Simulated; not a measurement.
# AlGeH2+ (quintet): one geometry, many settings, part 2 of 2

Gaussian basis; the settings change from run to run. The steps go on from the part before.

### 7 MP2 on UHF/STO-3G

File in.yaml:

```yaml
crystal:
  periodic: [false, false, false]
  atoms:
    - {symbol: Ge, position_ang: [0.000000, -0.029427, 0.728639]}
    - {symbol: Al, position_ang: [0.000000, 0.088406, -1.859750]}
    - {symbol: H, position_ang: [0.000000, 1.225864, -0.440379]}
    - {symbol: H, position_ang: [0.000000, -1.471647, -2.287408]}
basis:
  gaussian: {orbitals: STO-3G}
total_charge: 1
magnetization: {spin_polarized: true, initial_magnetization: 4}
correlation: {method: mp2, electrons: outside_noble_gas}
output: {forces: true}
```

Command:

```
$ dft run in.yaml --threads 1 --pin off --events-out ev --progress --plain --max-ram 2393MiB
```

The program printed:

```text
Functional definition: HF
  name "HF"
  cite "Fock, Z. Phys. 61, 126 (1930) doi:10.1007/BF01340294"
  parent pbe
  exchange = exact_x
  correlation = 0
291 factors; integrals over basis functions are off by at most 6.4e-5 eV
mean field evaluation 1: about -62354.3661 eV, gradient 8.9e0 eV
mean field evaluation 2: about -62354.3803 eV, gradient 8.9e0 eV
mean field evaluation 4: about -62356.0800 eV, gradient 2.2e0 eV
mean field evaluation 8: about -62356.3526 eV, gradient 4.5e-3 eV
mean field evaluation 16: about -62356.3396 eV, gradient 7.0e-1 eV
mean field -62356.35114033 eV, -2291.5536377543 hartree, gradient 2.3e-6 eV, S^2 6.025533; 1 other end points of the search recorded, 0 dependent functions left out
19 core orbitals not correlated, not the lowest: weight in the atoms' cores, before any rotation towards them, 0.931 or more for the frozen orbitals, at most 0.087 for the correlated occupied ones
reference -62356.35114033 eV, -2291.5536377543 hartree; 6, 2 occupied and 4, 8 virtual orbitals, 291 factors
second order -0.90038085 eV of doubles, -0.00000000 eV of singles
the calculation of the forces begins
Total energy: -62357.25152118 eV, -2291.5867261402 hartree
Atom 0 at     0.000000    -0.029427     0.728639 Å, force    -0.000000     1.980001    -1.455971 eV/Å
Atom 1 at     0.000000     0.088406    -1.859750 Å, force    -0.000000    -1.958838    -2.325039 eV/Å
Atom 2 at     0.000000     1.225864    -0.440379 Å, force     0.000000    -1.625719     2.913178 eV/Å
Atom 3 at     0.000000    -1.471647    -2.287408 Å, force     0.000000     1.604556     0.867832 eV/Å
Dipole moment:    -0.000000     0.162979    -0.653555 e Å
```

It took 0.42 s on 1 thread of Arm Neoverse V1, shared host.

From the report: ⟨S²⟩ of the determinant 6.026 (pure quintet: 6.00).

### 8 CCSD/cc-pVDZ

in.yaml, as its differences from that of step 7:

```diff
@@ -8,6 +8,8 @@
 basis:
-  gaussian: {orbitals: STO-3G}
+  gaussian: {orbitals: cc-pVDZ, point_charges: [{charge: 0.50, position_ang: [4.451, 0.091, -0.151]}]}
 total_charge: 1
 magnetization: {spin_polarized: true, initial_magnetization: 4}
-correlation: {method: mp2, electrons: outside_noble_gas}
-output: {forces: true}
+hamiltonian: {xc: {name: PBE0}}
+correlation: {method: ccsd, electrons: valence}
+accuracy: high
+scf: {lower_state_search: light}
```

The command is unchanged.

The program printed:

```text
Functional definition: PBE0
  name "PBE0"
  cite "Adamo & Barone, J. Chem. Phys. 110, 6158 (1999) doi:10.1063/1.478522"
  cite "Perdew, Burke & Ernzerhof, Phys. Rev. Lett. 77, 3865 (1996) doi:10.1103/PhysRevLett.77.3865"
  parent pbe
  parameter a = 0.25
  parameter kappa = 0.804
  parameter beta = 0.06672455060314922
  exchange = (1 - a)*pbe_x(kappa = kappa, mu = beta*pi^2/3) + a*exact_x
  correlation = pbe_c(beta = beta)
1161 factors; integrals over basis functions are off by at most 4.5e-9 eV
mean field evaluation 1: about -63120.6193 eV, gradient 8.4e0 eV
mean field evaluation 2: about -63120.6851 eV, gradient 8.3e0 eV
mean field evaluation 4: about -63121.3765 eV, gradient 3.1e0 eV
mean field evaluation 8: about -63121.4861 eV, gradient 1.7e-1 eV
mean field evaluation 16: about -63121.4883 eV, gradient 1.5e-3 eV
mean field evaluation 32: about -63121.4883 eV, gradient 4.0e-8 eV
mean field -63121.48826641 eV, -2319.6719085093 hartree, gradient 4.0e-8 eV, S^2 6.006997; 3 other end points of the search recorded, 0 dependent functions left out
14 core orbitals not correlated: weight in the atoms' cores, before any rotation towards them, 1.000 or more for the frozen orbitals, at most 0.000 for the correlated occupied ones
reference -63073.52064613 eV, -2317.9091309775 hartree; 11, 7 occupied and 30, 34 virtual orbitals, 1161 factors
second order -3.34790567 eV of doubles, -0.33101810 eV of singles
cycle   1  -3.99528011 eV  change   -3.2e-1 eV  update   6.7e-2
cycle   2  -4.17317864 eV  change   -1.8e-1 eV  update   2.8e-2
cycle   3  -4.22128057 eV  change   -4.8e-2 eV  update   1.4e-2
cycle   4  -4.22708194 eV  change   -5.8e-3 eV  update   7.9e-3
cycle   5  -4.22984781 eV  change   -2.8e-3 eV  update   4.5e-3
cycle   6  -4.23006626 eV  change   -2.2e-4 eV  update   3.0e-3
cycle   7  -4.23115265 eV  change   -1.1e-3 eV  update   1.5e-3
cycle   8  -4.23160514 eV  change   -4.5e-4 eV  update   6.4e-4
cycle   9  -4.23157923 eV  change    2.6e-5 eV  update   2.9e-4
cycle  10  -4.23160017 eV  change   -2.1e-5 eV  update   1.1e-4
cycle  11  -4.23162958 eV  change   -2.9e-5 eV  update   4.2e-5
cycle  12  -4.23163190 eV  change   -2.3e-6 eV  update   1.4e-5
cycle  13  -4.23162601 eV  change    5.9e-6 eV  update   5.8e-6
cycle  14  -4.23162301 eV  change    3.0e-6 eV  update   2.5e-6
cycle  15  -4.23162249 eV  change    5.2e-7 eV  update   1.1e-6
cycle  16  -4.23162290 eV  change   -4.1e-7 eV  update   5.5e-7
cycle  17  -4.23162301 eV  change   -1.1e-7 eV  update   2.6e-7
cycle  18  -4.23162296 eV  change    4.3e-8 eV  update   1.3e-7
cycle  19  -4.23162293 eV  change    3.0e-8 eV  update   7.3e-8
cycle  20  -4.23162291 eV  change    2.3e-8 eV  update   4.5e-8
cycle  21  -4.23162292 eV  change   -1.1e-8 eV  update   3.2e-8
cycle  22  -4.23162292 eV  change    1.5e-9 eV  update   2.3e-8
cycle  23  -4.23162300 eV  change   -8.3e-8 eV  update   8.0e-8
cycle  24  -4.23162300 eV  change    8.9e-9 eV  update   3.0e-8
cycle  25  -4.23162300 eV  change   -6.9e-9 eV  update   1.1e-8
cycle  26  -4.23162300 eV  change  -6.5e-10 eV  update   4.9e-9
cycle  27  -4.23162300 eV  change   -1.5e-9 eV  update   2.0e-9
Total energy: -63077.75226913 eV, -2318.0646402546 hartree
```

It took 15 s on 1 thread of Arm Neoverse V1, shared host.

From the report: ⟨S²⟩ of the determinant 6.007 (pure quintet: 6.00); correlation -4.2316 eV; T1 0.030; largest double amplitude 0.05. The orbitals are Kohn-Sham ones, so correlation energy and T1 don't compare with those on Hartree-Fock orbitals.

### 9 CASSCF(8,6)/cc-pVDZ

File in.yaml:

```yaml
crystal:
  periodic: [false, false, false]
  atoms:
    - {symbol: Ge, position_ang: [0.000000, -0.029427, 0.728639]}
    - {symbol: Al, position_ang: [0.000000, 0.088406, -1.859750]}
    - {symbol: H, position_ang: [0.000000, 1.225864, -0.440379]}
    - {symbol: H, position_ang: [0.000000, -1.471647, -2.287408]}
basis:
  gaussian: {orbitals: cc-pVDZ}
total_charge: 1
magnetization: {spin_polarized: false, initial_magnetization: 4}
correlation: {active_space: {window: {electrons: 8, orbitals: 6}}}
scf: {lower_state_search: off}
output: {forces: true}
```

Launched as before.

The program printed:

```text
Functional definition: HF
  name "HF"
  cite "Fock, Z. Phys. 61, 126 (1930) doi:10.1007/BF01340294"
  parent pbe
  exchange = exact_x
  correlation = 0
these checks for a lower state are left out or cut short: stability, starts, cluster_reference, orbital_swaps, neighbouring_geometries, increment
596 factors; integrals over basis functions are off by at most 1.1e-3 eV
mean field evaluation 1: about -63074.2704 eV, gradient 7.0e0 eV
mean field evaluation 2: about -63074.2770 eV, gradient 7.0e0 eV
mean field evaluation 4: about -63075.4098 eV, gradient 2.2e0 eV
mean field evaluation 8: about -63075.6228 eV, gradient 2.9e-1 eV
mean field -63075.62707223 eV, -2317.9865407089 hartree, gradient 2.8e-6 eV, S^2 6.000000; 0 other end points of the search recorded, 0 dependent functions left out
reference -63075.62707223 eV, -2317.9865407089 hartree; 25, 21 occupied and 30, 34 virtual orbitals, 596 factors
state -63075.62947744 eV, -2317.9866290987 hartree
the calculation of the forces begins
Total energy: -63075.62947744 eV, -2317.9866290987 hartree
Atom 0 at     0.000000    -0.029427     0.728639 Å, force    -0.000000     1.392225    -0.352420 eV/Å
Atom 1 at     0.000000     0.088406    -1.859750 Å, force    -0.000000    -1.185343    -2.396663 eV/Å
Atom 2 at     0.000000     1.225864    -0.440379 Å, force     0.000000    -0.753809     2.427043 eV/Å
Atom 3 at     0.000000    -1.471647    -2.287408 Å, force     0.000000     0.546928     0.322040 eV/Å
Dipole moment:     0.000000     0.142156    -0.359220 e Å
Checks for a lower state left out: stability, starts, cluster_reference, orbital_swaps, neighbouring_geometries, increment
```

It took 1.3 s on 1 thread of Arm Neoverse V1, shared host.

From the report: 15 determinants; active occupations 2.00, 2.00, 1.00, 1.00, 1.00, 1.00.

### 10 NEVPT2(4,7)/6-31G*

in.yaml, as its differences from that of step 9:

```diff
@@ -8,7 +8,6 @@
 basis:
-  gaussian: {orbitals: cc-pVDZ}
+  gaussian: {orbitals: "6-31G*", fitting: {mean_field: def2-universal-jkfit}}
 total_charge: 1
 magnetization: {spin_polarized: false, initial_magnetization: 4}
-correlation: {active_space: {window: {electrons: 8, orbitals: 6}}}
-scf: {lower_state_search: off}
+correlation: {method: sc_nevpt2, electrons: outside_noble_gas, active_space: {window: {electrons: 4, orbitals: 7}}}
 output: {forces: true}
```

Same command.

The program printed:

```text
Functional definition: HF
  name "HF"
  cite "Fock, Z. Phys. 61, 126 (1930) doi:10.1007/BF01340294"
  parent pbe
  exchange = exact_x
  correlation = 0
430 factors; integrals over basis functions are off by at most 1.0e-1 eV
mean field evaluation 1: about -63066.8392 eV, gradient 7.5e0 eV
mean field evaluation 2: about -63067.7118 eV, gradient 3.3e0 eV
mean field evaluation 4: about -63068.1728 eV, gradient 1.3e0 eV
mean field evaluation 8: about -63068.2482 eV, gradient 3.9e-6 eV
mean field evaluation 16: about -63066.2015 eV, gradient 5.7e0 eV
mean field -63068.24815159 eV, -2317.7153703769 hartree, gradient 3.9e-6 eV, S^2 6.000000; 2 other end points of the search recorded, 0 dependent functions left out
reference -63068.24815159 eV, -2317.7153703769 hartree; 25, 21 occupied and 33, 37 virtual orbitals, 430 factors
state -63068.44158272 eV, -2317.7224788400 hartree
state -63068.44158272 eV, -2317.7224788400 hartree; corrected -63070.29698959 eV, -2317.7906637848 hartree
state -63066.80244457 eV, -2317.6622416239 hartree
state -63066.80244457 eV, -2317.6622416239 hartree; corrected -63069.03120593 eV, -2317.7441470932 hartree
state -63068.44158272 eV, -2317.7224788400 hartree; corrected -63070.29698959 eV, -2317.7906637848 hartree
the calculation of the forces begins
Total energy: -63070.29698959 eV, -2317.7906637848 hartree
Atom 0 at     0.000000    -0.029427     0.728639 Å, force    -0.000000     1.136688    -0.479074 eV/Å
Atom 1 at     0.000000     0.088406    -1.859750 Å, force     0.000000    -1.288654    -2.034149 eV/Å
Atom 2 at     0.000000     1.225864    -0.440379 Å, force    -0.000000    -0.238654     2.335750 eV/Å
Atom 3 at     0.000000    -1.471647    -2.287408 Å, force    -0.000000     0.390620     0.177473 eV/Å
Dipole moment:    -0.000000     0.132371    -0.388138 e Å
```

It took 6 s on 1 thread of Arm Neoverse V1, shared host.

From the report: 20 determinants; active occupations 1.00, 1.00, 0.99, 0.99, 0.01, 0.01, 0.00.

### 11 All runs side by side

```csv
level,correlated,functions,energy (eV),time
MP2 on ROHF/cc-pVDZ,outside noble gas,55,-63078.0440,1.7 s
"NEVPT2(8,6)/STO-3G",valence,29,-62357.0909,0.6 s
"CASSCF(4,8)/cc-pVDZ",,55,-63075.8698,7 s
CCSD(T) on UHF/STO-3G,outside noble gas,29,-62357.8637,0.6 s
"CASSCF(8,7)/cc-pVDZ",,55,-63076.1742,16 s
MP2 on UHF/STO-3G,outside noble gas,29,-62357.2515,0.42 s
"CCSD/cc-pVDZ (beside a point charge, on PBE0 orbitals)",valence,55,-63077.7523,15 s
"CASSCF(8,6)/cc-pVDZ",,55,-63075.6295,1.3 s
"NEVPT2(4,7)/6-31G*",outside noble gas,58,-63070.2970,6 s
```

### 12 Summary of results

The summary covers parts 1 to 2.

| quantity | value |
| --- | --- |
| runs | 9 |
| quickest | MP2 on UHF/STO-3G, 0.42 s |
| slowest | CASSCF(8,7)/cc-pVDZ, 16 s |

Total energies in different bases, with other cores or another treatment of relativity can't be set against each other. CASSCF(8,7)/cc-pVDZ took 37 times as long as MP2 on UHF/STO-3G; the jobs differ in more than the method.
